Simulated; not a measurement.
# FeCo3: convergence and cost, part 2 of 4

This session on FeCo3 sets out to test the length of the Broyden history.

DFT PBEsol, scalar-relativistic, plane waves, PAW. Earlier steps stand in the parts before.

### Step 4. Length of the Broyden history set to 3

The input, input.yaml:

```yaml
crystal:
  lattice:
    - [2.46601, 0.0, 0.0]
    - [0.0, 2.46601, 0.0]
    - [0.0, 0.0, 7.063459]
  atoms:
    - { symbol: Fe, position: [0.0, 0.0, 0.0], spin: 2.67 }
    - { symbol: Co, position: [0.5, 0.5, 0.745404], spin: 1.82 }
    - { symbol: Co, position: [0.0, 0.0, 0.5], spin: 1.9 }
    - { symbol: Co, position: [0.5, 0.5, 0.254596], spin: 1.82 }
basis:
  ecutwfc: 420
kpoints:
  mp_grid: { grid: [16, 16, 6] }
hamiltonian:
  xc: pbesol
scf:
  occupations: { method: gaussian, width: 0.1 }
  mixing: { ndim: 3, algorithm: broyden }
  max_iter: 120
  lower_state_search: "off"
  initial_density: { chi_scale: 0, normalization: atom }
output:
  forces: true
  stress: true
  eigenvalues: true
  populations: true
magnetization:
  spin_polarized: true
```

Launch:

```sh
$ dft run input.yaml --threads 1 --pin off --max-ram 2560MiB --backend cpu --events-out ev --progress --plain --runs-dir out
```

The program printed:

```text
Warning: RAYON_NUM_THREADS=1 ignored (pool sized by the plan → 1); use --threads N
Engine: dft, x86_64-unknown-linux-gnu
Pseudopotentials: kind: paw
Pseudopotential: Fe, paw, valence charge 16, recommended cutoff 420 eV (normal), Fe.paw
Pseudopotential: Co, paw, valence charge 17, recommended cutoff 420 eV (normal), Co.paw
Functional definition: PBEsol
  exchange = pbesol_x
  correlation = pbesol_c
Crystal: 4 atoms, lattice volume = 42.954 Å³
Basis set: ecut = 420 eV, 807 PW (Γ), exchange–correlation on 36×36×96 points (8 copies of the dense FFT grid, shifted against one another)
Bands: 46, of which v1, the nominal top of the filled ones, is band 34 counted from 1 (33 counted from 0)
Symmetry: 16 space group operations
Space group: P4/mmm (ITA 123), of the structure as read, at distance tolerance 3.5e-5 Å
Magnetic group: BNS 123.339 (UNI 999), of the structure as read, at distance tolerance 3.5e-5 Å
k-points: 180 of 1536
Non-local potential: Fe, projectors of the file, l = 0: 3, l = 1: 2, l = 2: 3, l = 3: 1
Non-local potential: Co, projectors of the file, l = 0: 3, l = 1: 2, l = 2: 3, l = 3: 1
PAW form: soft (Blöchl's): semilocal exchange-correlation on the pseudo side does not see the compensation charge
PAW frozen core: Fe, regenerated for the run's functional, and the local potential with it (the file was generated under x = pbe(κ = 0.804, μ = 0.2195149727645171), c = pbe(β = 0.06672455060314922))
PAW frozen core: Co, regenerated for the run's functional, and the local potential with it (the file was generated under x = pbe(κ = 0.804, μ = 0.2195149727645171), c = pbe(β = 0.06672455060314922))
PAW one-centre angular grid: Fe, 590 points (default); XC on 64 Gauss nodes
PAW one-centre angular grid: Co, 590 points (default); XC on 64 Gauss nodes
Initial density: superposition of atomic densities (neutral atoms: chi_scale 0, normalization atom)
Starting moments: Σ|m| = 8.21 μB on 4 of 4 sites
Initial wavefunctions: pseudopotential atomic-orbital guess
Functional: x = pbesol(κ = 0.804, μ = 0.12345679012345678), c = pbesol(β = 0.046)
iter 1 solved again at ethr=2.49e-3 eV; its pass at ethr=3.10e-3 eV (dr2=1.67e0 eV) is discarded
SCF iter   1: F=—  HF=-19727.600186 eV  |F-HF|=—  |Δ(HF+E_count)|=         —  Δρ=5.47e-2 (↑3.75e-2 ↓5.47e-2)  dr2=1.67e0  dr2_m=2.36e-1  M=7.189 μB ∫|m|=7.297 μB  β_m=0.30  ethr=2.49e-3  ⟨swp⟩=1.6  Hψ=73373  notcnv=0
preconditioner: auto → Kerker (q_TF=auto, 2.938 Å⁻¹)  [metal: Δε(μ)=0.003 eV  Ē_g=9.301 eV  σ=0.100 eV  W_gap=0.02  n_scr=18 (ndim 3)  ℏωp=33.5 eV  f_vac=0.000  D(μ)=4.48/eV (n_scr^D=56)]
spin=Collinear: Kerker preconditioning applied to the charge; magnetization (m = ρ↑ − ρ↓) channel mixes plain (no charge-response kernel on spin).
SCF iter   2: F=—  HF=-19727.561230 eV  |F-HF|=—  |Δ(HF+E_count)|=   3.90e-2  Δρ=4.68e-2 (↑1.42e-2 ↓4.68e-2)  dr2=7.67e-1  dr2_m=2.24e-1  M=7.276 μB ∫|m|=7.449 μB  β_m=0.30  ethr=2.49e-3  ⟨swp⟩=2.2  Hψ=24008  notcnv=0  κ⁻¹=1.0e0(r=1)
SCF iter   3: F=—  HF=-19727.624298 eV  |F-HF|=—  |Δ(HF+E_count)|=   6.31e-2  Δρ=3.78e-2 (↑1.50e-2 ↓3.78e-2)  dr2=7.18e-1  dr2_m=1.32e-1  M=7.198 μB ∫|m|=7.434 μB  β_m=0.30  ethr=1.15e-3  ⟨swp⟩=2.0  Hψ=21950  notcnv=0  defer=1187  κ⁻¹=1.1e-1(r=2)
SCF iter   4: F=—  HF=-19727.622621 eV  |F-HF|=—  |Δ(HF+E_count)|=   1.68e-3  Δρ=1.44e-2 (↑1.22e-2 ↓1.44e-2)  dr2=5.74e-2  dr2_m=5.42e-2  M=7.218 μB ∫|m|=7.498 μB  β_m=0.30  ethr=1.07e-3  ⟨swp⟩=2.0  Hψ=18660  notcnv=0  defer=1465  κ⁻¹=1.6e-2(r=3)
SCF iter   5: F=—  HF=-19727.648112 eV  |F-HF|=—  |Δ(HF+E_count)|=   2.55e-2  Δρ=1.18e-2 (↑9.79e-3 ↓1.18e-2)  dr2=1.87e-2  dr2_m=4.00e-2  M=7.234 μB ∫|m|=7.551 μB  β_m=1.00  ethr=8.57e-5  ⟨swp⟩=1.6  Hψ=16255  notcnv=0  defer=1487  κ⁻¹=9.6e-3(r=3)
SCF iter   6: F=—  HF=-19727.662909 eV  |F-HF|=—  |Δ(HF+E_count)|=   1.48e-2  Δρ=4.48e-3 (↑4.48e-3 ↓3.73e-3)  dr2=5.00e-3  dr2_m=4.06e-3  M=7.220 μB ∫|m|=7.631 μB  β_m=0.30  ethr=2.80e-5  ⟨swp⟩=2.0  Hψ=23780  notcnv=0  defer=1494  κ⁻¹=3.5e-3(r=3)
SCF iter   7: F=—  HF=-19727.677102 eV  |F-HF|=—  |Δ(HF+E_count)|=   1.42e-2  Δρ=4.17e-3 (↑4.17e-3 ↓3.08e-3)  dr2=2.54e-3  dr2_m=3.96e-3  M=7.229 μB ∫|m|=7.649 μB  β_m=0.30  ethr=7.46e-6  ⟨swp⟩=2.0  Hψ=27555  notcnv=0  defer=1491  κ⁻¹=4.1e-3(r=3)
SCF iter   8: F=—  HF=-19727.684890 eV  |F-HF|=—  |Δ(HF+E_count)|=   7.79e-3  Δρ=3.06e-3 (↑3.06e-3 ↓2.43e-3)  dr2=8.89e-4  dr2_m=2.83e-3  M=7.238 μB ∫|m|=7.665 μB  β_m=1.00  ethr=3.79e-6  ⟨swp⟩=2.0  Hψ=28677  notcnv=0  defer=1491  κ⁻¹=1.0e-3(r=3)
SCF iter   9: F=—  HF=-19727.686485 eV  |F-HF|=—  |Δ(HF+E_count)|=   1.60e-3  Δρ=1.77e-3 (↑1.77e-3 ↓6.66e-4)  dr2=1.18e-3  dr2_m=3.09e-4  M=7.244 μB ∫|m|=7.687 μB  β_m=1.00  ethr=1.33e-6  ⟨swp⟩=2.0  Hψ=23564  notcnv=0  defer=1491  κ⁻¹=2.4e-2(r=3)
SCF iter  10: F=—  HF=-19727.688473 eV  |F-HF|=—  |Δ(HF+E_count)|=   1.99e-3  Δρ=1.38e-3 (↑9.40e-4 ↓1.38e-3)  dr2=9.67e-4  dr2_m=2.63e-4  M=7.251 μB ∫|m|=7.700 μB  β_m=1.20  ethr=1.33e-6  ⟨swp⟩=1.5  Hψ=17110  notcnv=0  defer=1491
Mixer restart at iter 10: flushing history
spin-set hold released at iteration 10 (site moments contracting): the magnetisation degrees of freedom join the quasi-Newton model from the next iteration; the mixer history was flushed
SCF iter  11: F=—  HF=-19727.689711 eV  |F-HF|=—  |Δ(HF+E_count)|=   1.24e-3  Δρ=1.60e-3 (↑5.11e-4 ↓1.60e-3)  dr2=1.06e-3  dr2_m=2.14e-4  M=7.254 μB ∫|m|=7.706 μB  β_m=1.20  ethr=1.33e-6  ⟨swp⟩=1.8  Hψ=19744  notcnv=0  defer=1491  κ⁻¹=1.0e0(r=1)
SCF iter  12: F=—  HF=-19727.690245 eV  |F-HF|=—  |Δ(HF+E_count)|=   5.34e-4  Δρ=7.20e-4 (↑4.96e-4 ↓7.20e-4)  dr2=3.02e-4  dr2_m=5.20e-5  M=7.258 μB ∫|m|=7.710 μB  β_m=1.20  ethr=1.33e-6  ⟨swp⟩=1.0  Hψ=14984  notcnv=0  defer=1491  κ⁻¹=7.7e-3(r=2)
SCF iter  13: F=—  HF=-19727.691559 eV  |F-HF|=—  |Δ(HF+E_count)|=   1.31e-3  Δρ=4.33e-4 (↑3.11e-4 ↓4.33e-4)  dr2=2.04e-4  dr2_m=1.81e-5  M=7.267 μB ∫|m|=7.722 μB  β_m=1.20  ethr=4.51e-7  ⟨swp⟩=2.1  Hψ=23719  notcnv=0  defer=1491  κ⁻¹=6.2e-3(r=3)
SCF iter  14: F=—  HF=-19727.691852 eV  |F-HF|=—  |Δ(HF+E_count)|=   2.93e-4  Δρ=1.67e-4 (↑1.29e-4 ↓1.67e-4)  dr2=3.54e-5  dr2_m=1.66e-6  M=7.272 μB ∫|m|=7.730 μB  β_m=1.20  ethr=3.04e-7  ⟨swp⟩=2.1  Hψ=20672  notcnv=0  defer=1491  κ⁻¹=1.9e-2(r=3)
SCF iter  15: F=—  HF=-19727.691832 eV  |F-HF|=—  |Δ(HF+E_count)|=   2.02e-5  Δρ=1.11e-4 (↑7.11e-5 ↓1.11e-4)  dr2=1.43e-5  dr2_m=3.29e-7  M=7.275 μB ∫|m|=7.735 μB  β_m=1.20  ethr=5.29e-8  ⟨swp⟩=2.0  Hψ=26484  notcnv=0  defer=1491  κ⁻¹=4.7e-3(r=3)
SCF iter  16: F=—  HF=-19727.691849 eV  |F-HF|=—  |Δ(HF+E_count)|=   1.77e-5  Δρ=9.31e-5 (↑4.47e-5 ↓9.31e-5)  dr2=3.90e-6  dr2_m=7.72e-7  M=7.276 μB ∫|m|=7.736 μB  β_m=1.20  ethr=2.14e-8  ⟨swp⟩=2.2  Hψ=25699  notcnv=0  defer=1491  κ⁻¹=1.8e-2(r=3)
SCF iter  17: F=—  HF=-19727.691858 eV  |F-HF|=—  |Δ(HF+E_count)|=   8.62e-6  Δρ=7.63e-5 (↑2.12e-5 ↓7.63e-5)  dr2=1.98e-6  dr2_m=6.06e-7  M=7.274 μB ∫|m|=7.733 μB  β_m=1.20  ethr=5.82e-9  ⟨swp⟩=2.0  Hψ=26988  notcnv=0  defer=1491  κ⁻¹=6.2e-2(r=3)
SCF iter  18: F=—  HF=-19727.691864 eV  |F-HF|=—  |Δ(HF+E_count)|=   6.03e-6  Δρ=2.62e-5 (↑1.42e-5 ↓2.62e-5)  dr2=4.24e-7  dr2_m=4.52e-8  M=7.275 μB ∫|m|=7.734 μB  β_m=1.20  ethr=2.95e-9  ⟨swp⟩=2.0  Hψ=26874  notcnv=0  defer=1491  κ⁻¹=4.3e-3(r=3)
SCF iter  19: F=—  HF=-19727.691863 eV  |F-HF|=—  |Δ(HF+E_count)|=   1.02e-6  Δρ=2.18e-5 (↑1.14e-5 ↓2.18e-5)  dr2=2.80e-7  dr2_m=2.49e-8  M=7.274 μB ∫|m|=7.734 μB  β_m=1.20  ethr=6.33e-10  ⟨swp⟩=2.0  Hψ=26902  notcnv=0  defer=1491  κ⁻¹=2.2e-3(r=3)
SCF iter  20: F=—  HF=-19727.691863 eV  |F-HF|=—  |Δ(HF+E_count)|=   4.55e-7  Δρ=1.62e-5 (↑9.80e-6 ↓1.62e-5)  dr2=1.44e-7  dr2_m=1.32e-8  M=7.274 μB ∫|m|=7.734 μB  β_m=1.20  ethr=4.18e-10  ⟨swp⟩=1.0  Hψ=14911  notcnv=0  defer=1491  κ⁻¹=2.2e-3(r=3)
SCF iter  21: F=—  HF=-19727.691864 eV  |F-HF|=—  |Δ(HF+E_count)|=   6.00e-7  Δρ=1.19e-5 (↑5.09e-6 ↓1.19e-5)  dr2=9.90e-8  dr2_m=6.35e-9  M=7.275 μB ∫|m|=7.734 μB  β_m=1.20  ethr=1.49e-10  ⟨swp⟩=8.5  Hψ=65847  notcnv=0  κ⁻¹=8.3e-3(r=3)
SCF iter  22: F=—  HF=-19727.691864 eV  |F-HF|=—  |Δ(HF+E_count)|=   2.85e-9  Δρ=7.70e-6 (↑4.04e-6 ↓7.70e-6)  dr2=4.15e-8  dr2_m=3.66e-9  M=7.275 μB ∫|m|=7.734 μB  β_m=1.20  ethr=1.48e-10  ⟨swp⟩=3.6  Hψ=47243  notcnv=0  κ⁻¹=4.8e-3(r=3)
SCF iter  23: F=-19727.691864 eV  HF=-19727.691864 eV  |F-HF|=2.53e-8  |Δ(HF+E_count)|=   1.22e-8  Δρ=5.62e-6 (↑3.05e-6 ↓5.62e-6)  dr2=1.44e-8  dr2_m=2.87e-9  M=7.275 μB ∫|m|=7.734 μB  ethr=6.19e-11  ⟨swp⟩=3.4  Hψ=45569  notcnv=0
SCF 1 converged in 23 iterations: F = -19727.691864 eV  dr2 = 1.44e-8
this state was not tested for a lower state beside it, because the mixer in use, unlike msr1, does not test its closes by its own steps (another_mixer; see scf.mixing.algorithm and scf.lower_state_search)
SCF converged after 23 iterations
Magnetization: 7.2746 μB (37.1373 up, 29.8627 down)
Absolute magnetization: 7.7359 μB (∫|ρ↑−ρ↓|, with the PAW one-centre terms)
Spin contamination: 0.1023 ħ² per cell (⟨S²⟩ above its minimum at these occupations)
Per-site moments (μB) at R_I (Å): [(2.426119327057618, 1.0172291249999998), (1.6585165338513248, 1.014220151917746), (1.7252599711086751, 1.014220151917746), (1.6585165338513248, 1.014220151917746)]
Free energy (F): -19727.691864 eV
Harris-Foulkes:  -19727.691864 eV  (|F-HF|=2.53e-8)
Internal energy: -19727.670525 eV  (E = F + TS)
E sigma→0 (E₀):  -19727.681194 eV
Entropy (-TS):   -0.021339 eV (-5.335 meV/atom)
Fermi energy:    19.044748 eV
--- Per-component energies (eV) ---
  E_band       = -916.693368
  E_kinetic    = 1714.233980
  E_local      = -10485.360657  (includes V_loc(G=0)·N_el)
  E_nonlocal   = 1587.078943
  E_hartree    = 4395.957937
  E_xc         = -591.214798
  E_vxc        = -766.092502  (∫ρ·V_xc dr)
  E_paw        = -5782.807905  (= ΣΔE_a)
  E_vpaw       = -1758.471113  (= ΣTr[D̂ρ^β])
  E_aug_tail   = 0.001071  (compensation charges beyond the density's cutoff)
  E_ewald      = -10566.303556
  E_core_change = 0.744459  (= ΣΔE_core)
  E_smearing   = -0.021339  (= −TS)
  E_closure    = -0.000000  (closes the sum)
  Σ components = -19727.691864   (vs F -19727.691864, Δ=0.00e0)
--- Forces (eV/Å), atoms counted from 1 ---
  atom   1  Fe     0.00000000    -0.00000000     0.00000000
  atom   2  Co     0.00000000     0.00000000    -0.16219514
  atom   3  Co     0.00000000     0.00000000     0.00000000
  atom   4  Co     0.00000000     0.00000000     0.16219514
  max |Σ_I F_I| component: 5.92e-31 eV/Å
--- Stress (GPa, compression-positive) ---
       -2.505624       0.000000       0.000000
        0.000000      -2.505624       0.000000
        0.000000       0.000000      -2.881984
  P = ⅓ Tr σ = -2.6311 GPa (-26.311 kbar)
--- Band table (eV; the first three rows and the last of 360) ---
  k-point 0 ↑: bands = ["-76.8310", "-76.6776", "-76.6719", "-68.8756", "-40.3003", "-40.1222", "-40.1222", "-40.0525", "-39.9932", "-39.9830", "-39.9830", "-39.9667", "-39.9667", "-35.0830", "-34.8827", "-34.8827", "9.8599", "12.6735", "12.6957", "13.6386", "14.3317", "15.2972", "15.3068", "16.3601", "16.4133", "16.4133", "16.8042", "16.8220", "17.4022", "17.4022", "17.4759", "17.4759", "17.4837", "17.5112", "17.9106", "18.0218", "18.4378", "18.7888", "18.7888", "21.3162", "28.6540", "34.0931", "34.0931", "38.5085", "38.5346", "38.5346"]
  k-point 1 ↑: bands = ["-76.8310", "-76.6777", "-76.6719", "-68.8756", "-40.3003", "-40.1222", "-40.1222", "-40.0529", "-39.9929", "-39.9830", "-39.9830", "-39.9667", "-39.9667", "-35.0830", "-34.8827", "-34.8827", "9.9512", "11.9688", "13.2782", "13.6577", "14.3610", "15.0492", "15.5633", "16.3221", "16.4406", "16.4406", "16.8457", "17.0489", "17.1603", "17.1603", "17.4477", "17.5194", "17.7410", "17.7410", "17.8616", "18.0716", "18.4287", "18.7359", "18.7359", "20.8715", "29.2325", "34.2380", "34.2380", "36.6273", "37.3627", "37.3627"]
  k-point 2 ↑: bands = ["-76.8310", "-76.6777", "-76.6718", "-68.8756", "-40.3001", "-40.1222", "-40.1222", "-40.0538", "-39.9922", "-39.9832", "-39.9832", "-39.9665", "-39.9665", "-35.0830", "-34.8827", "-34.8827", "10.2197", "11.2779", "13.6056", "13.7078", "14.4440", "14.8259", "15.8136", "16.2118", "16.5165", "16.5165", "16.9303", "16.9303", "16.9983", "17.3427", "17.5389", "17.6855", "17.7967", "18.0377", "18.0377", "18.1386", "18.4072", "18.5885", "18.5885", "19.8500", "30.6620", "34.5599", "34.6602", "34.6602", "36.2767", "36.2767"]
  k-point 179 ↓: bands = ["-74.6947", "-74.6238", "-74.6237", "-65.9859", "-38.3052", "-38.3052", "-38.1884", "-38.1884", "-38.1545", "-38.1317", "-38.1317", "-38.0673", "-38.0666", "-32.4139", "-32.4139", "-32.2173", "15.2033", "15.2789", "15.4297", "15.6642", "15.8633", "15.8633", "16.1759", "16.1759", "18.6769", "18.6769", "18.8996", "18.8996", "19.8572", "19.8664", "20.0412", "20.4697", "20.5211", "20.5215", "20.7804", "21.6748", "24.2931", "24.2931", "24.4034", "24.4034", "29.8670", "29.9142", "30.2807", "30.4392", "31.5236", "31.5236"]
--- Löwdin populations: 4 sites ---
  site symbol       q [e]    m [muB]
     0     Fe     15.7937     2.4864
     1     Co     16.7671     1.6534
     2     Co     16.7715     1.7137
     3     Co     16.7671     1.6534
  spilling = 0.013440 (of n_electrons = 67.000000)
```

Run time: 38 s. Hardware: 1 thread of Intel Xeon 6975P-C (Granite Rapids), shared host; peak memory 0.76 GiB.

Read-out: -4931.9203 eV/atom at zero smearing, pressure -2.63 GPa, largest force 0.162 eV/Å and no gap on the mesh. Site moments in spheres: Fe +2.43, Co +1.66 (×2), Co +1.73 μB; cell moment 7.27 μB. The log warns that the state wasn't tested for a lower one.

(Part 2 of 4 ends here.)
